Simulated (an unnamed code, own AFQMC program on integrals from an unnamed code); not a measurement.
**TiN+ (singlet): AFQMC on the coupled-cluster ladder, def2-SVP**

How near does AFQMC come to the top of the ladder for TiN+ (singlet)?

Program: unnamed code, Gaussian basis, and an in-house AFQMC program on its integrals; all values are calculated. Level of theory: def2-SVP, frozen cores. These are calculated values, not measurements.

To be run: PBE (unrestricted); r2SCAN (unrestricted); PBE0 (unrestricted); B3LYP (unrestricted); CCSD(T) on RHF; wB97M-V (unrestricted); B2PLYP (unrestricted); CCSDT(Q) on RHF; CCSDTQ on RHF; CCSD(T) on RHF; CCSD(T) on RHF; PBE (unrestricted); r2SCAN (unrestricted); PBE0 (unrestricted); B3LYP (unrestricted); wB97M-V (unrestricted); B2PLYP (unrestricted); Phaseless AFQMC, CISD trial on RHF; Free-projection AFQMC, CISD trial on RHF; UHF; CCSD(T) on UHF; CCSDT(Q) on UHF; CCSDTQ on UHF; Phaseless AFQMC, CISD trial on UHF; Free-projection AFQMC, CISD trial on UHF; Free-projection AFQMC, CISD trial on UHF.

3 further runs of the same task are left out: 3 that didn't finish.

## (1) The system

The geometry is a PBE0/def2-TZVP stationary point (not a proven minimum) of the parent state, kept for this charge and spin.

2 atoms, charge 1, spin multiplicity 1.

Atoms are counted from 1 here; the program's logs count them from 0.

Bond lengths: Ti1–N2 1.543 Å.

## (2) PBE (unrestricted)

in.yaml reads:

```yaml
crystal:
  periodic: [false, false, false]
  atoms:
    - {symbol: Ti, position_ang: [0.000000, 0.000000, 0.000000]}
    - {symbol: N, position_ang: [0.000000, 0.000000, 1.542510]}
basis:
  gaussian: {orbitals: def2-SVP}
total_charge: 1
magnetization: {spin_polarized: true, initial_magnetization: 0}
hamiltonian: {xc: {name: PBE}}
output: {orbitals: {seedname: orbitals}}
```

Launch:

```bash
dft run in.yaml --threads 1 --pin off --events-out ev --progress --plain --max-ram 8192MiB --backend cpu
```

Output (excerpt; [...] marks lines left out):

```text
Functional definition: PBE
  name "PBE"
  cite "Perdew, Burke & Ernzerhof, Phys. Rev. Lett. 77, 3865 (1996) doi:10.1103/PhysRevLett.77.3865"
  parent pbe
[...]
552 factors; their error is unknown
[...]
mean field -24584.11534223 eV, -903.4495751150 hartree, gradient 7.2e-6 eV, S^2 0.000000; 5 other end points of the search recorded, 0 dependent functions left out
reference -24584.11541671 eV, -903.4495778522 hartree; 14, 14 occupied and 31, 31 virtual orbitals, 552 factors
Total energy: -24584.11541671 eV, -903.4495778522 hartree
```

It took 2.7 s on 1 thread of AMD EPYC 7R13 (Zen 3), shared host; peak memory 1.6 GiB.

From the report: ⟨S²⟩ of the determinant 0.000 (pure singlet: 0.00).

## (3) r2SCAN (unrestricted)

Changes to in.yaml since step 2:

```diff
@@ -9,3 +9,2 @@
 magnetization: {spin_polarized: true, initial_magnetization: 0}
-hamiltonian: {xc: {name: PBE}}
-output: {orbitals: {seedname: orbitals}}
+hamiltonian: {xc: {name: r2SCAN}}
```

The command is unchanged.

Output (excerpt; [...] marks lines left out):

```text
Functional definition: r2SCAN
  name "r2SCAN"
  cite "Furness, Kaplan, Ning, Perdew & Sun, J. Phys. Chem. Lett. 11, 8208 (2020) doi:10.1021/acs.jpclett.0c02405"
  cite "Furness, Kaplan, Ning, Perdew & Sun, J. Phys. Chem. Lett. 11, 9248 (2020) doi:10.1021/acs.jpclett.0c03077"
  parent r2scan
[...]
552 factors; their error is unknown
[...]
mean field -24589.85771625 eV, -903.6606034681 hartree, gradient 7.3e-6 eV, S^2 0.000000; 1 other end points of the search recorded, 0 dependent functions left out
reference -24589.85775245 eV, -903.6606047984 hartree; 14, 14 occupied and 31, 31 virtual orbitals, 552 factors
Total energy: -24589.85775245 eV, -903.6606047984 hartree
```

Run time: 2.5 s. Hardware: 1 thread of AMD EPYC 7R13 (Zen 3), shared host; peak memory 1.6 GiB.

From the report: ⟨S²⟩ of the determinant 0.000 (pure singlet: 0.00).

## (4) PBE0 (unrestricted)

Changes to in.yaml since step 3:

```diff
@@ -9,2 +9,3 @@
 magnetization: {spin_polarized: true, initial_magnetization: 0}
-hamiltonian: {xc: {name: r2SCAN}}
+hamiltonian: {xc: {name: PBE0}}
+output: {orbitals: {seedname: orbitals}}
```

The command is unchanged.

Output (excerpt; [...] marks lines left out):

```text
Functional definition: PBE0
  name "PBE0"
  cite "Adamo & Barone, J. Chem. Phys. 110, 6158 (1999) doi:10.1063/1.478522"
  cite "Perdew, Burke & Ernzerhof, Phys. Rev. Lett. 77, 3865 (1996) doi:10.1103/PhysRevLett.77.3865"
  parent pbe
[...]
494 factors; integrals over basis functions are off by at most 9.6e-4 eV
[...]
mean field -24584.08314535 eV, -903.4483919015 hartree, gradient 4.7e-6 eV, S^2 0.000000; 1 other end points of the search recorded, 0 dependent functions left out
reference -24584.08319838 eV, -903.4483938504 hartree; 14, 14 occupied and 31, 31 virtual orbitals, 494 factors
Total energy: -24584.08319838 eV, -903.4483938504 hartree
```

Wall time 1.6 s (1 thread of AMD EPYC 7R13 (Zen 3), shared host); peak memory 1.6 GiB.

From the report: ⟨S²⟩ of the determinant 0.000 (pure singlet: 0.00).

## (5) B3LYP (unrestricted)

Changes to in.yaml since step 4:

```diff
@@ -9,3 +9,2 @@
 magnetization: {spin_polarized: true, initial_magnetization: 0}
-hamiltonian: {xc: {name: PBE0}}
-output: {orbitals: {seedname: orbitals}}
+hamiltonian: {xc: {name: B3LYP}}
```

The command is unchanged.

Output (excerpt; [...] marks lines left out):

```text
Functional definition: B3LYP
  name "B3LYP"
  cite "Stephens, Devlin, Chabalowski & Frisch, J. Phys. Chem. 98, 11623 (1994) doi:10.1021/j100096a001"
  cite "Becke, Phys. Rev. A 38, 3098 (1988) doi:10.1103/PhysRevA.38.3098"
  cite "Lee, Yang & Parr, Phys. Rev. B 37, 785 (1988) doi:10.1103/PhysRevB.37.785"
  cite "Vosko, Wilk & Nusair, Can. J. Phys. 58, 1200 (1980) doi:10.1139/p80-159"
[...]
494 factors; integrals over basis functions are off by at most 9.6e-4 eV
[...]
mean field -24591.65582703 eV, -903.7266828204 hartree, gradient 3.7e-5 eV, S^2 0.000000; 1 other end points of the search recorded, 0 dependent functions left out
reference -24591.65607081 eV, -903.7266917790 hartree; 14, 14 occupied and 31, 31 virtual orbitals, 494 factors
Total energy: -24591.65607081 eV, -903.7266917790 hartree
```

Run time: 1.6 s. Hardware: 1 thread of AMD EPYC 7R13 (Zen 3), shared host; peak memory 1.6 GiB.

From the report: ⟨S²⟩ of the determinant 0.000 (pure singlet: 0.00).

## (6) CCSD(T) on RHF

Changes to in.yaml since step 5:

```diff
@@ -8,3 +8,3 @@
 total_charge: 1
-magnetization: {spin_polarized: true, initial_magnetization: 0}
-hamiltonian: {xc: {name: B3LYP}}
+magnetization: {spin_polarized: false}
+correlation: {method: ccsd_t, electrons: outside_noble_gas, hamiltonian_folder: ham}
```

Launch:

```bash
dft run in.yaml --threads 1 --pin off --events-out ev --progress --plain --max-ram 24576MiB --backend cuda --devices 0, --max-vram 18GiB
```

Output (excerpt; [...] marks lines left out):

```text
Functional definition: HF
  name "HF"
  cite "Fock, Z. Phys. 61, 126 (1930) doi:10.1007/BF01340294"
  parent pbe
[...]
494 factors; integrals over basis functions are off by at most 9.6e-4 eV
[...]
mean field -24553.94313135 eV, -902.3407668168 hartree, gradient 2.1e-6 eV, S^2 0.000000; 4 other end points of the search recorded, 0 dependent functions left out; unrestricted orbitals would lower it
[...]
second order -9.54722992 eV of doubles, -0.00000000 eV of singles
cycle   1  -8.20218171 eV  change   -6.3e-2 eV  update   4.1e-2
[...]
cycle  12  -8.23950689 eV  change    1.8e-7 eV  update   1.6e-6
perturbative correction -0.63979097 eV, -0.0235118844 hartree
WARN: the results are in doubt because among natural orbitals full CI differs from the method by -0.151 eV
Total energy: -24562.82242921 eV, -902.6670749945 hartree
In doubt: among natural orbitals full CI differs from the method by -0.151 eV
```

It took 9 s on 1 × NVIDIA H100 80GB HBM3 with 1 thread of AMD EPYC 7R13 (Zen 3), shared host; peak host memory 1.6 GiB.

From the report: correlation -8.8793 eV; T1 0.052; largest double amplitude 0.08. Mind the lines of doubt at the end of the log.

This run also writes the integrals to the folder ham.

## (7) wB97M-V (unrestricted)

in.yaml reads:

```yaml
crystal:
  periodic: [false, false, false]
  atoms:
    - {symbol: Ti, position_ang: [0.000000, 0.000000, 0.000000]}
    - {symbol: N, position_ang: [0.000000, 0.000000, 1.542510]}
basis:
  gaussian: {orbitals: def2-SVP}
total_charge: 1
magnetization: {spin_polarized: true, initial_magnetization: 0}
hamiltonian: {xc: {name: wB97M-V}}
output: {orbitals: {seedname: orbitals}}
```

Launch:

```bash
dft run in.yaml --threads 1 --pin off --events-out ev --progress --plain --max-ram 8192MiB --backend cpu
```

Output (excerpt; [...] marks lines left out):

```text
Functional definition: wB97M-V
  name "wB97M-V"
  cite "Mardirossian & Head-Gordon, J. Chem. Phys. 144, 214110 (2016) doi:10.1063/1.4952647"
  cite "Becke, J. Chem. Phys. 107, 8554 (1997) doi:10.1063/1.475007"
  cite "Vydrov & Van Voorhis, J. Chem. Phys. 133, 244103 (2010) doi:10.1063/1.3521275"
  # Of w^i u^j: cxij and so on, Table III.
[...]
  gx(w, u) = 1 - cx + cx01*u + cx10*w
[...]
494 factors; integrals over basis functions are off by at most 9.6e-4 eV
96 factors; integrals over basis functions are off by at most 3.1e-4 eV
[...]
mean field -24589.35247680 eV, -903.6420362606 hartree, gradient 2.8e-5 eV, S^2 0.000000; 0 other end points of the search recorded, 0 dependent functions left out
reference -24589.35255811 eV, -903.6420392489 hartree; 14, 14 occupied and 31, 31 virtual orbitals, 494 factors
Total energy: -24589.35255811 eV, -903.6420392489 hartree
```

It took 5.5 s on 1 thread of AMD EPYC 7R13 (Zen 3), shared host; peak memory 1.6 GiB.

From the report: ⟨S²⟩ of the determinant 0.000 (pure singlet: 0.00).

## (8) B2PLYP (unrestricted)

Changes to in.yaml since step 7:

```diff
@@ -9,3 +9,3 @@
 magnetization: {spin_polarized: true, initial_magnetization: 0}
-hamiltonian: {xc: {name: wB97M-V}}
-output: {orbitals: {seedname: orbitals}}
+hamiltonian: {xc: {name: B2PLYP}}
+correlation: {electrons: outside_noble_gas}
```

The command is unchanged.

Output (excerpt; [...] marks lines left out):

```text
Functional definition: B2PLYP
  name "B2PLYP"
  cite "Grimme, J. Chem. Phys. 124, 034108 (2006) doi:10.1063/1.2148954"
  cite "Becke, Phys. Rev. A 38, 3098 (1988) doi:10.1103/PhysRevA.38.3098"
  cite "Lee, Yang & Parr, Phys. Rev. B 37, 785 (1988) doi:10.1103/PhysRevB.37.785"
[...]
494 factors; integrals over basis functions are off by at most 9.6e-4 eV
[...]
mean field -24580.12989866 eV, -903.3031127653 hartree, gradient 2.6e-6 eV, S^2 0.000000; 6 other end points of the search recorded, 0 dependent functions left out
10 core orbitals not correlated: weight in the atoms' cores, before any rotation towards them, 0.985 or more for the frozen orbitals, at most 0.011 for the correlated occupied ones
reference -24580.13004481 eV, -903.3031181363 hartree; 4, 4 occupied and 31, 31 virtual orbitals, 494 factors
second order -13.90534394 eV of doubles, -0.00000000 eV of singles
Total energy: -24583.88448768 eV, -903.4410913668 hartree
```

It took 4.8 s on 1 thread of AMD EPYC 7R13 (Zen 3), shared host; peak memory 1.6 GiB.

From the report: ⟨S²⟩ of the determinant 0.000 (pure singlet: 0.00).

## (9) CCSDT(Q) on RHF

in.yaml reads:

```yaml
crystal:
  periodic: [false, false, false]
  atoms:
    - {symbol: Ti, position_ang: [0.000000, 0.000000, 0.000000]}
    - {symbol: N, position_ang: [0.000000, 0.000000, 1.542510]}
basis:
  gaussian: {orbitals: def2-SVP}
total_charge: 1
magnetization: {spin_polarized: false}
correlation: {method: ccsdt_q, electrons: outside_noble_gas}
```

Launch:

```bash
dft run in.yaml --threads 1 --pin off --events-out ev --progress --plain --max-ram 24576MiB --backend cuda --devices 0, --max-vram 18GiB
```

Output (excerpt; [...] marks lines left out):

```text
Functional definition: HF
  name "HF"
  cite "Fock, Z. Phys. 61, 126 (1930) doi:10.1007/BF01340294"
  parent pbe
[...]
859 factors; integrals over basis functions are off by at most 1.8e-7 eV
[...]
mean field -24553.94318959 eV, -902.3407689569 hartree, gradient 1.5e-6 eV, S^2 0.000000; 4 other end points of the search recorded, 0 dependent functions left out; unrestricted orbitals would lower it
[...]
reference -24553.94318959 eV, -902.3407689569 hartree; 4, 4 occupied and 31, 31 virtual orbitals, 859 factors
second order -9.54722989 eV of doubles, -0.00000000 eV of singles
cycle   1  -6.92424608 eV  change     2.6e0 eV  update   2.8e-1
[...]
cycle  19  -8.88001056 eV  change   -5.0e-7 eV  update   4.9e-7
perturbative correction -0.11722822 eV, -0.0043080576 hartree
Total energy: -24562.94042837 eV, -902.6714113834 hartree
```

Wall time 13 s (1 × NVIDIA H100 80GB HBM3 with 1 thread of AMD EPYC 7R13 (Zen 3), shared host); peak host memory 1.6 GiB.

From the report: correlation -8.9972 eV; T1 0.047; largest double amplitude 0.09.

## (10) CCSDTQ on RHF

Changes to in.yaml since step 9:

```diff
@@ -9,2 +9,2 @@
 magnetization: {spin_polarized: false}
-correlation: {method: ccsdt_q, electrons: outside_noble_gas}
+correlation: {method: ccsdtq, electrons: outside_noble_gas}
```

The command is unchanged.

Output (excerpt; [...] marks lines left out):

```text
Functional definition: HF
  name "HF"
  cite "Fock, Z. Phys. 61, 126 (1930) doi:10.1007/BF01340294"
  parent pbe
[...]
859 factors; integrals over basis functions are off by at most 1.8e-7 eV
[...]
mean field -24553.94318959 eV, -902.3407689569 hartree, gradient 1.5e-6 eV, S^2 0.000000; 4 other end points of the search recorded, 0 dependent functions left out; unrestricted orbitals would lower it
[...]
10 core orbitals not correlated: weight in the atoms' cores, before any rotation towards them, 0.984 or more for the frozen orbitals, at most 0.012 for the correlated occupied ones
reference -24553.94318959 eV, -902.3407689569 hartree; 4, 4 occupied and 31, 31 virtual orbitals, 859 factors
second order -9.54722989 eV of doubles, -0.00000000 eV of singles
cycle   1  -6.92424608 eV  change     2.6e0 eV  update   2.8e-1
[...]
cycle  24  -8.96038037 eV  change    7.0e-7 eV  update   4.7e-7
Total energy: -24562.90356996 eV, -902.6700568619 hartree
```

It took 17 s on 1 × NVIDIA H100 80GB HBM3 with 1 thread of AMD EPYC 7R13 (Zen 3), shared host; peak host memory 1.6 GiB.

From the report: correlation -8.9604 eV; T1 0.046; largest double amplitude 0.09.

## (11) CCSD(T) on RHF

in.yaml reads:

```yaml
crystal:
  periodic: [false, false, false]
  atoms:
    - {symbol: Ti, position_ang: [0.000000, 0.000000, 0.000000]}
    - {symbol: N, position_ang: [0.000000, 0.000000, 1.542510]}
basis:
  gaussian: {orbitals: def2-TZVPP}
total_charge: 1
magnetization: {spin_polarized: false}
correlation: {method: ccsd_t, electrons: outside_noble_gas}
```

The command is unchanged.

Output (excerpt; [...] marks lines left out):

```text
Functional definition: HF
  name "HF"
  cite "Fock, Z. Phys. 61, 126 (1930) doi:10.1007/BF01340294"
  parent pbe
[...]
642 factors; integrals over basis functions are off by at most 7.1e-4 eV
[...]
mean field -24558.78918693 eV, -902.5188560745 hartree, gradient 8.2e-6 eV, S^2 0.000000; 4 other end points of the search recorded, 0 dependent functions left out; unrestricted orbitals would lower it
[...]
second order -10.67181359 eV of doubles, -0.00000000 eV of singles
cycle   1  -9.18302243 eV  change   -5.2e-1 eV  update   4.3e-2
[...]
cycle  11  -9.26105987 eV  change    5.6e-6 eV  update   8.4e-6
perturbative correction -0.81433166 eV, -0.0299261366 hartree
WARN: the results are in doubt because among natural orbitals full CI differs from the method by -0.144 eV
Total energy: -24568.86457846 eV, -902.8891198839 hartree
In doubt: among natural orbitals full CI differs from the method by -0.144 eV
```

Run time: 11 s. Hardware: 1 × NVIDIA H100 80GB HBM3 with 1 thread of AMD EPYC 7R13 (Zen 3), shared host; peak host memory 1.6 GiB.

From the report: correlation -10.0754 eV; T1 0.050; largest double amplitude 0.07. Mind the lines of doubt at the end of the log.

(Continued in part 2 of 3.)
